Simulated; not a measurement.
# ScAl3: scans of the energy surface

Aim: for ScAl3, get the zone-centre phonons and freeze in mode 4 at growing amplitude.

Program: an electronic-structure code. Level of theory: DFT PBE, scalar-relativistic, plane waves, PAW. These are calculated values, not measurements.

2 further runs of the same task are left out: 2 set aside as unsound or not needed.

**Experimental background.**

Q: What is the lattice constant?
A: It is 4.103 Å at room temperature, a value quoted from earlier work [1]. Thermal expansion and zero-point motion make it larger than the static-lattice value, by roughly 0.02 Å.

Q: How stiff is the compound?
A: The bulk modulus is 91.5 ± 1.1 GPa at 298 K, quoted from earlier work on polycrystalline material with slightly more than 25% Sc [1].

Q: How does it expand on heating?
A: Dilatometry on a cast ingot homogenized at 1273 K gives a linear coefficient rising from about 1.55 × 10⁻⁵ /K at 400 K to 2.1 × 10⁻⁵ /K at 1173 K, with fluctuations in the data points [1]. Earlier measurements quoted there gave a constant coefficient from 298 to 1173 K [1].

Q: What is the enthalpy of formation?
A: From the elements at 300 K it is −0.451 eV/atom, also quoted from earlier work [1].

Q: What does the low-temperature heat capacity show?
A: A linear fit of C_P/T against T² gives an electronic coefficient of 1.04 mJ/(mol K²), apparently per mole of atoms rather than of formula units and with electron–phonon enhancement included, for a polycrystalline ingot with under 1% Al₂Sc inclusions [2].

Sources

[1] "A Combined Experimental and First-Principles Based Assessment of Finite-Temperature Thermodynamic Properties of Intermetallic Al3Sc" (2021, doi:10.3390/ma14081837)
[2] "Low temperature features in the heat capacity of unary metals and intermetallics for the example of bulk aluminum and Al$_3$Sc" (2017, arXiv:1701.06999)

The runs below aren't set against these values.

**1. The structure to begin with**

The structure is cubic, space group Pm-3m (No. 221). The conventional cell has a = 4.105 Å, b = 4.105 Å, c = 4.105 Å, α = 90.00°, β = 90.00°, γ = 90.00°. Sc (site symmetry m-3m) is surrounded by 12 Al at 2.90 Å. Around Al (site symmetry 4/mmm) lie 4 Sc at 2.90 Å and 8 Al at 2.90 Å.

Structure file:

```
CELL_PARAMETERS angstrom
-4.10533 0.00000 -4.10533
0.00000 -4.10533 -4.10533
-4.10533 -4.10533 0.00000
ATOMIC_POSITIONS crystal
Sc 0.50000 0.50000 0.50000
Sc 0.00000 0.00000 0.00000
Al 0.50000 0.00000 0.00000
Al 0.00000 0.50000 0.50000
Al 0.50000 0.00000 0.50000
Al 0.00000 0.50000 0.00000
Al 0.00000 0.00000 0.50000
Al 0.50000 0.50000 0.00000
```

It goes back to an entry of the Materials Project.

It is built from the cell relaxed beforehand with the same method (17.30 Å³/atom).

**2. The undisturbed cell**

Contents of input.yaml:

```yaml
crystal:
  lattice:
    - [-4.1053305959, 0.0, -4.1053305959]
    - [0.0, -4.1053305959, -4.1053305959]
    - [-4.1053305959, -4.1053305959, 0.0]
  atoms:
    - { symbol: Sc, position: [0.5, 0.5, 0.5] }
    - { symbol: Sc, position: [1.0, 0.0, 1.0] }
    - { symbol: Al, position: [0.5, 0.0, 0.0] }
    - { symbol: Al, position: [0.0, 0.5, 0.5] }
    - { symbol: Al, position: [0.5, 0.0, 0.5] }
    - { symbol: Al, position: [0.0, 0.5, 0.0] }
    - { symbol: Al, position: [0.0, 0.0, 0.5] }
    - { symbol: Al, position: [0.5, 0.5, 0.0] }
basis:
  ecutwfc: 420
kpoints:
  mp_grid: { grid: [10, 10, 10] }
hamiltonian:
  xc: pbe
scf:
  occupations: { method: gaussian, width: 0.15 }
output:
  forces: true
  stress: true
  eigenvalues: true
  write_density: true
  write_potential: true
  elf: true
  volumetric_format: npy
```

On the command line:

```
$ dft run input.yaml --threads 2 --pin off --max-ram 5120MiB --backend cpu --events-out ev --progress --plain --runs-dir out
```

What it wrote:

```text
Warning: RAYON_NUM_THREADS=2 ignored (pool sized by the plan → 2); use --threads N
Engine: dft, x86_64-unknown-linux-gnu
Pseudopotentials: kind: paw
Pseudopotential: Sc, paw, valence charge 11, recommended cutoff 420 eV (normal), Sc.paw
Pseudopotential: Al, paw, valence charge 3, recommended cutoff 420 eV (normal), Al.paw
Functional definition: PBE
  parameter kappa = 0.804
  parameter beta = 0.06672455060314922
  exchange = pbe_x(kappa = kappa, mu = beta*pi^2/3)
  correlation = pbe_c(beta = beta)
Crystal: 8 atoms, lattice volume = 138.380 Å³
Basis set: ecut = 420 eV, 2733 PW (Γ), exchange–correlation on 80×80×80 points (8 copies of the dense FFT grid, shifted against one another)
Bands: 28, of which v1, the nominal top of the filled ones, is band 20 counted from 1 (19 counted from 0)
Symmetry: 96 space group operations
Space group: Pm-3m (ITA 221), of the structure as read, at distance tolerance 5.2e-5 Å
k-points: 47 of 1000
Non-local potential: Sc, projectors of the file, l = 0: 3, l = 1: 2, l = 2: 3, l = 3: 1
Non-local potential: Al, projectors of the file, l = 0: 2, l = 1: 2, l = 2: 1
PAW form: soft (Blöchl's): semilocal exchange-correlation on the pseudo side does not see the compensation charge
PAW one-centre angular grid: Sc, 590 points (default); XC on 64 Gauss nodes
PAW one-centre angular grid: Al, 110 points (default); XC on 64 Gauss nodes
Initial density: superposition of atomic densities (neutral atoms: chi_scale 0, normalization atom), corrected by the library's trained network
Initial wavefunctions: pseudopotential atomic-orbital guess
Functional: x = pbe(κ = 0.804, μ = 0.2195149727645171), c = pbe(β = 0.06672455060314922)
SCF iter   1: F=—  HF=-7500.287361 eV  |F-HF|=—  |Δ(HF+E_count)|=         —  Δρ=2.76e-3  dr2=3.09e-2  ethr=1.77e-3  ⟨swp⟩=6.2  Hψ=6453  notcnv=0
preconditioner: auto → Kerker (q_TF=auto, 2.218 Å⁻¹)  [metal: Δε(μ)=0.079 eV  Ē_g=5.510 eV  σ=0.150 eV  W_gap=0.28  n_scr=26 (ndim 8)  ℏωp=15.5 eV  f_vac=0.000  D(μ)=2.55/eV (n_scr^D=14)]
SCF iter   2: F=—  HF=-7500.282628 eV  |F-HF|=—  |Δ(HF+E_count)|=   4.73e-3  Δρ=1.41e-3  dr2=5.58e-3  ethr=7.73e-5  ⟨swp⟩=1.2  Hψ=1709  notcnv=0
SCF iter   3: F=—  HF=-7500.281413 eV  |F-HF|=—  |Δ(HF+E_count)|=   1.21e-3  Δρ=5.88e-4  dr2=1.16e-3  ethr=1.39e-5  ⟨swp⟩=2.3  Hψ=1811  notcnv=0
SCF iter   4: F=—  HF=-7500.281109 eV  |F-HF|=—  |Δ(HF+E_count)|=   3.05e-4  Δρ=1.01e-4  dr2=1.54e-5  ethr=2.91e-6  ⟨swp⟩=2.0  Hψ=1784  notcnv=0
SCF iter   5: F=—  HF=-7500.281286 eV  |F-HF|=—  |Δ(HF+E_count)|=   1.78e-4  Δρ=2.02e-5  dr2=3.75e-7  ethr=3.84e-8  ⟨swp⟩=2.0  Hψ=1787  notcnv=0
SCF iter   6: F=-7500.281286 eV  HF=-7500.281286 eV  |F-HF|=2.06e-9  |Δ(HF+E_count)|=   1.06e-7  Δρ=2.34e-6  dr2=4.80e-9  ethr=2.50e-10  ⟨swp⟩=11.1  Hψ=8095  notcnv=0
SCF 1 converged in 6 iterations: F = -7500.281286 eV  dr2 = 4.80e-9
SCF converged after 6 iterations
Free energy (F): -7500.281286 eV
Harris-Foulkes:  -7500.281286 eV  (|F-HF|=2.06e-9)
Internal energy: -7500.251791 eV  (E = F + TS)
E sigma→0 (E₀):  -7500.266539 eV
Entropy (-TS):   -0.029495 eV (-3.687 meV/atom)
Fermi energy:    9.129182 eV
--- Per-component energies (eV) ---
  E_band       = -255.746529
  E_kinetic    = 664.936789
  E_local      = -2022.719787  (includes V_loc(G=0)·N_el)
  E_nonlocal   = 229.362413
  E_hartree    = 782.475419
  E_xc         = -449.657366
  E_vxc        = -435.633061  (∫ρ·V_xc dr)
  E_paw        = -4716.867424  (= ΣΔE_a)
  E_vpaw       = -256.644168  (= ΣTr[D̂ρ^β])
  E_aug_tail   = 0.000005  (compensation charges beyond the density's cutoff)
  E_ewald      = -1987.781841
  E_smearing   = -0.029495  (= −TS)
  E_closure    = -0.000000  (closes the sum)
  Σ components = -7500.281286   (vs F -7500.281286, Δ=0.00e0)
--- Forces (eV/Å), atoms counted from 1 ---
  atom   1  Sc    -0.00000000     0.00000000     0.00000000
  atom   2  Sc    -0.00000000     0.00000000    -0.00000000
  atom   3  Al    -0.00000000    -0.00000000    -0.00000000
  atom   4  Al    -0.00000000    -0.00000000    -0.00000000
  atom   5  Al     0.00000000     0.00000000    -0.00000000
  atom   6  Al     0.00000000     0.00000000    -0.00000000
  atom   7  Al    -0.00000000    -0.00000000    -0.00000000
  atom   8  Al    -0.00000000    -0.00000000    -0.00000000
  max |Σ_I F_I| component: 2.73e-28 eV/Å
--- Stress (GPa, compression-positive) ---
        0.015928      -0.000000      -0.000000
        0.000000       0.015928      -0.000000
        0.000000       0.000000       0.015928
  P = ⅓ Tr σ = 0.0159 GPa (0.159 kbar)
--- Band table (eV; the first three rows and the last of 47) ---
  k-point 0: bands = ["-39.9096", "-39.9063", "-18.6291", "-18.6291", "-18.6291", "-18.6070", "-18.6070", "-18.6070", "-0.8465", "4.3327", "4.3327", "4.3327", "4.6867", "6.1640", "6.1640", "6.1640", "6.5031", "6.5031", "7.3014", "7.3014", "7.3014", "10.0347", "10.3667", "10.4045", "10.4045", "10.4045", "11.6918", "11.6918"]
  k-point 1: bands = ["-39.9095", "-39.9063", "-18.6287", "-18.6286", "-18.6286", "-18.6077", "-18.6076", "-18.6076", "-0.7782", "3.7092", "4.3368", "4.3368", "5.1588", "6.1820", "6.1820", "6.2476", "6.2476", "6.2711", "7.0707", "7.6868", "7.6868", "10.2608", "10.3173", "10.3173", "10.4346", "10.7232", "11.6976", "11.6976"]
  k-point 2: bands = ["-39.9093", "-39.9066", "-18.6276", "-18.6271", "-18.6271", "-18.6097", "-18.6092", "-18.6092", "-0.5749", "2.9256", "4.3580", "4.3580", "5.3185", "5.7119", "5.7119", "6.4883", "6.4883", "6.5858", "6.8562", "8.3028", "8.3028", "10.0948", "10.0948", "10.5462", "10.7774", "11.5342", "11.6988", "11.6988"]
  k-point 46: bands = ["-39.9080", "-39.9077", "-18.6359", "-18.6346", "-18.6233", "-18.6145", "-18.6038", "-18.6031", "1.2910", "1.6448", "2.1917", "2.6192", "4.8164", "5.8314", "6.0730", "6.9019", "7.6872", "8.0052", "8.8810", "9.2410", "9.9722", "10.2940", "10.3673", "10.4328", "11.3465", "11.3540", "11.4241", "11.4746"]
```

It took 2.1 s on 2 threads of AMD EPYC 9R45 (Zen 5), shared host; peak memory 0.54 GiB.

Density in a lattice plane of the grid's cell (edges 5.81 and 5.81 Å, at 0.000 of the third edge), which holds Sc and Al.

Ten even steps from '0' (0.06 e/Å³) to '9' (7.44 e/Å³):
```
897300000000000000000036
455310000000000000000002
111100000000000000000000
000000000000000000000000
000000000000000000000000
000000000000000000000000
000000000000000000000000
000000000000000000000000
000000000000000000000000
000000000000000000000000
000000000000000000000000
000000000000000000000000
000000000000000000000000
000000000000000000000000
000000000000000000000000
000000000000000000000000
100000000000000000000111
420000000000000000001355
863000000000000000000379
996200000000000000000269
```
Columns run along the first of these edges and rows up along the second, over one cell in 24 and 20 even steps from the bottom left corner. Atoms in the plane (fractional): Sc at (0.00, 0.00), Al at (0.50, 1.00), Al at (0.50, 0.50), Al at (1.00, 0.50).

ELF in the same plane.

Ten even steps from '0' (0.00) to '9' (0.75):
```
448951257730110278631488
999962147884100378852148
578741146898754689975312
112211246899988889998642
422112457899988888999875
765445678889988778899988
678777887555788777888655
147998987200147887886200
103799997201103788886201
320489998402320489998402
110268888730110279999730
100268878874100278989974
655688877788755578877787
788999887788998887654456
457899988888999875421122
124689998888999864211221
521357998645789864114787
984125887300148874126999
488413687201103775215984
038831477402320477413883
```
Columns run along the first of these edges and rows up along the second, over one cell in 24 and 20 even steps from the bottom left corner. Atoms in the plane (fractional): Sc at (0.00, 0.00), Al at (0.50, 1.00), Al at (0.50, 0.50), Al at (1.00, 0.50).

Both are smooth fields of the valence electrons: close to the nuclei they are not physical.

Maxima of ELF outside the ion cores: 0.72 on the Al–Al line, 1.2 Å from Al.

The cell is repeated 2 times, 8 atoms in all. Reference values: F = -7500.2813 eV; pressure 0.02 GPa; largest force 0.000 eV/Å; gap on the mesh none (metal).

**3. Harmonic modes of this cell**

Changes to input.yaml since step 2:

```diff
@@ -23,8 +23,8 @@
 output:
-  forces: true
-  stress: true
   eigenvalues: true
-  write_density: true
-  write_potential: true
-  elf: true
-  volumetric_format: npy
+phonons:
+  method: fd
+  supercell: [1, 1, 1]
+  amplitude: 0.02
+  eigenvectors: true
+  dielectric: false
```

On the command line:

```
$ dft run input.yaml --threads 2 --pin off --max-ram 5120MiB --backend cpu --events-out ev --progress --plain --runs-dir out
```

What it wrote, shortened:

```text
Warning: RAYON_NUM_THREADS=2 ignored (pool sized by the plan → 2); use --threads N
[...]
Pseudopotentials: kind: paw
Pseudopotential: Sc, paw, valence charge 11, recommended cutoff 420 eV (normal), Sc.paw
Pseudopotential: Al, paw, valence charge 3, recommended cutoff 420 eV (normal), Al.paw
Functional definition: PBE
[...]
Crystal: 8 atoms, lattice volume = 138.380 Å³
[...]
  ASR residual per site (eV/Å²): 4.79e-4 4.79e-4 1.89e-4 1.89e-4 1.89e-4 1.89e-4 1.89e-4 1.89e-4
  Γ frequencies (cm⁻¹): 0.00 0.00 0.00 144.04 144.04 176.48 176.48 176.48 231.74 231.74 231.74 232.97 232.97 232.97 252.16 252.16 252.16 276.03 328.33 328.33 328.33 336.42 336.42 336.42
  density of states and harmonic sums: on the 13×13×13 q-mesh, interpolated from the force constants of a 1×1×1 supercell (no non-analytic term)
  largest difference from the sums on the solved wave vectors: F 4.26e-1 eV, S 6.84e-4 and C_V 2.58e-4 eV/K
[...]
```

Wall time 20 s (2 threads of AMD EPYC 9R45 (Zen 5), shared host); peak memory 0.89 GiB.

Wavenumbers in cm⁻¹, from the file of eigenvectors (i: imaginary; no LO–TO term): 1: 0, 2: 0, 3: 0, 4: 144, 5: 144, 6: 176, 7: 176, 8: 176, 9: 232, 10: 232, 11: 232, 12: 233, 13: 233, 14: 233, 15: 252, 16: 252, 17: 252, 18: 276, 19: 328, 20: 328, 21: 328, 22: 336, 23: 336, 24: 336. The cell doubles the primitive one, so its zone centre also holds the primitive cell's point q = (1/2, 1/2, 1/2). Three modes near zero are the rigid translations.

**4. The scan: a frozen normal mode**

Mode 4 of the phonon run on this cell, counted from the lowest, is frozen in: each atom moves by x times its row below, so x is the largest displacement.

```
atom      ux      uy      uz
 Sc1   0.000   0.000   0.000
 Sc2   0.000   0.000   0.000
 Al3   0.000  -1.000   0.000
 Al4   0.000   1.000   0.000
 Al5  -0.500   0.000   0.000
 Al6   0.500   0.000   0.000
 Al7   0.000   0.000   0.500
 Al8   0.000   0.000  -0.500
```

**5. x = -0.120 Å**

Contents of input.yaml:

```yaml
crystal:
  lattice:
    - [-4.1053305959, 0.0, -4.1053305959]
    - [0.0, -4.1053305959, -4.1053305959]
    - [-4.1053305959, -4.1053305959, 0.0]
  atoms:
    - { symbol: Sc, position: [0.5, 0.5, 0.5] }
    - { symbol: Sc, position: [1.0, 0.0, 1.0] }
    - { symbol: Al, position: [0.5146151445, -0.0146151445, -0.0146151445] }
    - { symbol: Al, position: [-0.0146151445, 0.5146151445, 0.5146151445] }
    - { symbol: Al, position: [0.4926924277, 0.0073075723, 0.4926924277] }
    - { symbol: Al, position: [0.0073075723, 0.4926924277, 0.0073075723] }
    - { symbol: Al, position: [0.0073075723, 0.0073075723, 0.4926924277] }
    - { symbol: Al, position: [0.4926924277, 0.4926924277, 0.0073075723] }
basis:
  ecutwfc: 420
kpoints:
  mp_grid: { grid: [10, 10, 10] }
hamiltonian:
  xc: pbe
scf:
  occupations: { method: gaussian, width: 0.15 }
output:
  forces: true
  stress: true
  eigenvalues: true
```

On the command line:

```
$ dft run input.yaml --threads 2 --pin off --max-ram 5120MiB --backend cpu --events-out ev --progress --plain --runs-dir out
```

What it wrote, shortened:

```text
Warning: RAYON_NUM_THREADS=2 ignored (pool sized by the plan → 2); use --threads N
[...]
Pseudopotentials: kind: paw
Pseudopotential: Sc, paw, valence charge 11, recommended cutoff 420 eV (normal), Sc.paw
Pseudopotential: Al, paw, valence charge 3, recommended cutoff 420 eV (normal), Al.paw
Functional definition: PBE
[...]
Crystal: 8 atoms, lattice volume = 138.380 Å³
[...]
  atom   5  Al    -0.13010870     0.00000000    -0.00000000
  atom   6  Al     0.13010870     0.00000000     0.00000000
  atom   7  Al     0.00000000     0.00000000     0.13010870
  atom   8  Al     0.00000000     0.00000000    -0.13010870
[...]
--- Stress (GPa, compression-positive) ---
        0.274722       0.000000      -0.000000
        0.000000       0.016663       0.000000
        0.000000       0.000000       0.274722
  P = ⅓ Tr σ = 0.1887 GPa (1.887 kbar)
--- Band table (eV; the first three rows and the last of 102) ---
[... band rows left out ...]
[...]
```

Run time: 3.7 s. Hardware: 2 threads of AMD EPYC 9R45 (Zen 5), shared host; peak memory 0.65 GiB.

**6. A further run, with the input changed**

Changes to input.yaml since step 5:

```diff
@@ -19,8 +19,9 @@
 hamiltonian:
-  xc: pbe
+  xc: pbe96
 scf:
   occupations: { method: gaussian, width: 0.15 }
+  max_iter: 80
 output:
   forces: true
+  eigenvalues: true
   stress: true
-  eigenvalues: true
```

On the command line:

```
$ dft run input.yaml --threads 2 --pin off --max-ram 5120MiB --backend cpu --events-out ev --progress --plain --runs-dir out
```

What it wrote:

```text
Error: YAML parse error: error: line 20 column 7: hamiltonian.xc: unknown variant `pbe96`, expected one of `lda`, `lda-pw`, `pw92`, `pbe`, `pbesol`, `rpbe`, `revpbe`, `blyp`, `pbe0`, `revpbe0`, `b3lyp`, `b3lyp5`, `hse06`, `wpbeh`, `hiss`, `lc_wpbe`, `cam_b3lyp`, `hf`, `r2scan`, `r2scanh`, `r2scan0`, `r2scan50`
  --> <input>:20:7
   |
18 |   mp_grid: { grid: [10, 10, 10] }
19 | hamiltonian:
20 |   xc: pbe96
   |       ^ hamiltonian.xc: unknown variant `pbe96`, expected one of `lda`, `lda-pw`, `pw92`, `pbe`, `pbesol`, `rpbe`, `revpbe`, `blyp`, `pbe0`, `revpbe0`, `b3lyp`, `b3lyp5`, `hse06`, `wpbeh`, `hiss`, `lc_wpbe`, `cam_b3lyp`, `hf`, `r2scan`, `r2scanh`, `r2scan0`, `r2scan50`
21 | scf:
22 |   occupations: { method: gaussian, width: 0.15 }
   |
```

Wall time 0.02 s (2 threads of AMD EPYC 9R45 (Zen 5), shared host); peak memory 0.03 GiB.

**7. Why it ended so**

The run ended at the input check. The line that matters: «line 20 column 7: hamiltonian.xc: unknown variant `pbe96`, expected one of `lda`, `lda-pw`, `pw92`, `pbe`, `pbesol`, `rpbe`, `revpbe`, `blyp`, ...»

The suspect setting: hamiltonian.xc is pbe96. No functional of that name is defined in this program.

Remedy: set hamiltonian.xc to pbe. Any name on the list would pass the check; a listed functional of a like name need not be the same functional.

**8. At x = 0.090 Å**

Contents of input.yaml:

```yaml
crystal:
  lattice:
    - [-4.1053305959, 0.0, -4.1053305959]
    - [0.0, -4.1053305959, -4.1053305959]
    - [-4.1053305959, -4.1053305959, 0.0]
  atoms:
    - { symbol: Sc, position: [0.5, 0.5, 0.5] }
    - { symbol: Sc, position: [1.0, 0.0, 1.0] }
    - { symbol: Al, position: [0.4890386416, 0.0109613584, 0.0109613584] }
    - { symbol: Al, position: [0.0109613584, 0.4890386416, 0.4890386416] }
    - { symbol: Al, position: [0.5054806792, -0.0054806792, 0.5054806792] }
    - { symbol: Al, position: [-0.0054806792, 0.5054806792, -0.0054806792] }
    - { symbol: Al, position: [-0.0054806792, -0.0054806792, 0.5054806792] }
    - { symbol: Al, position: [0.5054806792, 0.5054806792, -0.0054806792] }
basis:
  ecutwfc: 420
kpoints:
  mp_grid: { grid: [10, 10, 10] }
hamiltonian:
  xc: pbe
scf:
  occupations: { method: gaussian, width: 0.15 }
output:
  forces: true
  stress: true
  eigenvalues: true
```

On the command line:

```
$ dft run input.yaml --threads 2 --pin off --max-ram 5120MiB --backend cpu --events-out ev --progress --plain --runs-dir out
```

What it wrote, shortened:

```text
Warning: RAYON_NUM_THREADS=2 ignored (pool sized by the plan → 2); use --threads N
[...]
Pseudopotentials: kind: paw
Pseudopotential: Sc, paw, valence charge 11, recommended cutoff 420 eV (normal), Sc.paw
Pseudopotential: Al, paw, valence charge 3, recommended cutoff 420 eV (normal), Al.paw
Functional definition: PBE
[...]
Crystal: 8 atoms, lattice volume = 138.380 Å³
[...]
  atom   5  Al     0.09542243     0.00000000     0.00000000
  atom   6  Al    -0.09542243     0.00000000    -0.00000000
  atom   7  Al    -0.00000000     0.00000000    -0.09542243
  atom   8  Al     0.00000000     0.00000000     0.09542243
[...]
--- Stress (GPa, compression-positive) ---
        0.161719       0.000000       0.000000
        0.000000       0.016098       0.000000
        0.000000       0.000000       0.161719
  P = ⅓ Tr σ = 0.1132 GPa (1.132 kbar)
--- Band table (eV; the first three rows and the last of 102) ---
[... band rows left out ...]
[...]
```

It took 3.6 s on 2 threads of AMD EPYC 9R45 (Zen 5), shared host; peak memory 0.65 GiB.

**9. At x = -0.060 Å**

Contents of input.yaml:

```yaml
crystal:
  lattice:
    - [-4.1053305959, 0.0, -4.1053305959]
    - [0.0, -4.1053305959, -4.1053305959]
    - [-4.1053305959, -4.1053305959, 0.0]
  atoms:
    - { symbol: Sc, position: [0.5, 0.5, 0.5] }
    - { symbol: Sc, position: [1.0, 0.0, 1.0] }
    - { symbol: Al, position: [0.5073075723, -0.0073075723, -0.0073075723] }
    - { symbol: Al, position: [-0.0073075723, 0.5073075723, 0.5073075723] }
    - { symbol: Al, position: [0.4963462139, 0.0036537861, 0.4963462139] }
    - { symbol: Al, position: [0.0036537861, 0.4963462139, 0.0036537861] }
    - { symbol: Al, position: [0.0036537861, 0.0036537861, 0.4963462139] }
    - { symbol: Al, position: [0.4963462139, 0.4963462139, 0.0036537861] }
basis:
  ecutwfc: 420
kpoints:
  mp_grid: { grid: [10, 10, 10] }
hamiltonian:
  xc: pbe
scf:
  occupations: { method: gaussian, width: 0.15 }
output:
  forces: true
  stress: true
  eigenvalues: true
```

On the command line:

```
$ dft run input.yaml --threads 2 --pin off --max-ram 5120MiB --backend cpu --events-out ev --progress --plain --runs-dir out
```

What it wrote, shortened:

```text
[...]
SCF converged after 6 iterations
Free energy (F): -7500.270162 eV
[...]
E sigma→0 (E₀):  -7500.255344 eV
Entropy (-TS):   -0.029635 eV (-3.704 meV/atom)
Fermi energy:    9.129006 eV
[...]
--- Forces (eV/Å), atoms counted from 1 ---
  atom   1  Sc     0.00000000     0.00000000     0.00000000
  atom   2  Sc     0.00000000    -0.00000000     0.00000000
  atom   3  Al     0.00000000    -0.12292445     0.00000000
[...]
  atom   6  Al     0.06258885     0.00000000     0.00000000
  atom   7  Al    -0.00000000     0.00000000     0.06258885
  atom   8  Al     0.00000000    -0.00000000    -0.06258885
[...]
--- Stress (GPa, compression-positive) ---
        0.080795       0.000000      -0.000000
        0.000000       0.015931       0.000000
       -0.000000       0.000000       0.080795
  P = ⅓ Tr σ = 0.0592 GPa (0.592 kbar)
--- Band table (eV; the first three rows and the last of 102) ---
[... band rows left out ...]
[...]
```

It took 3.5 s on 2 threads of AMD EPYC 9R45 (Zen 5), shared host; peak memory 0.65 GiB.

(Part 1 of 2 ends here.)
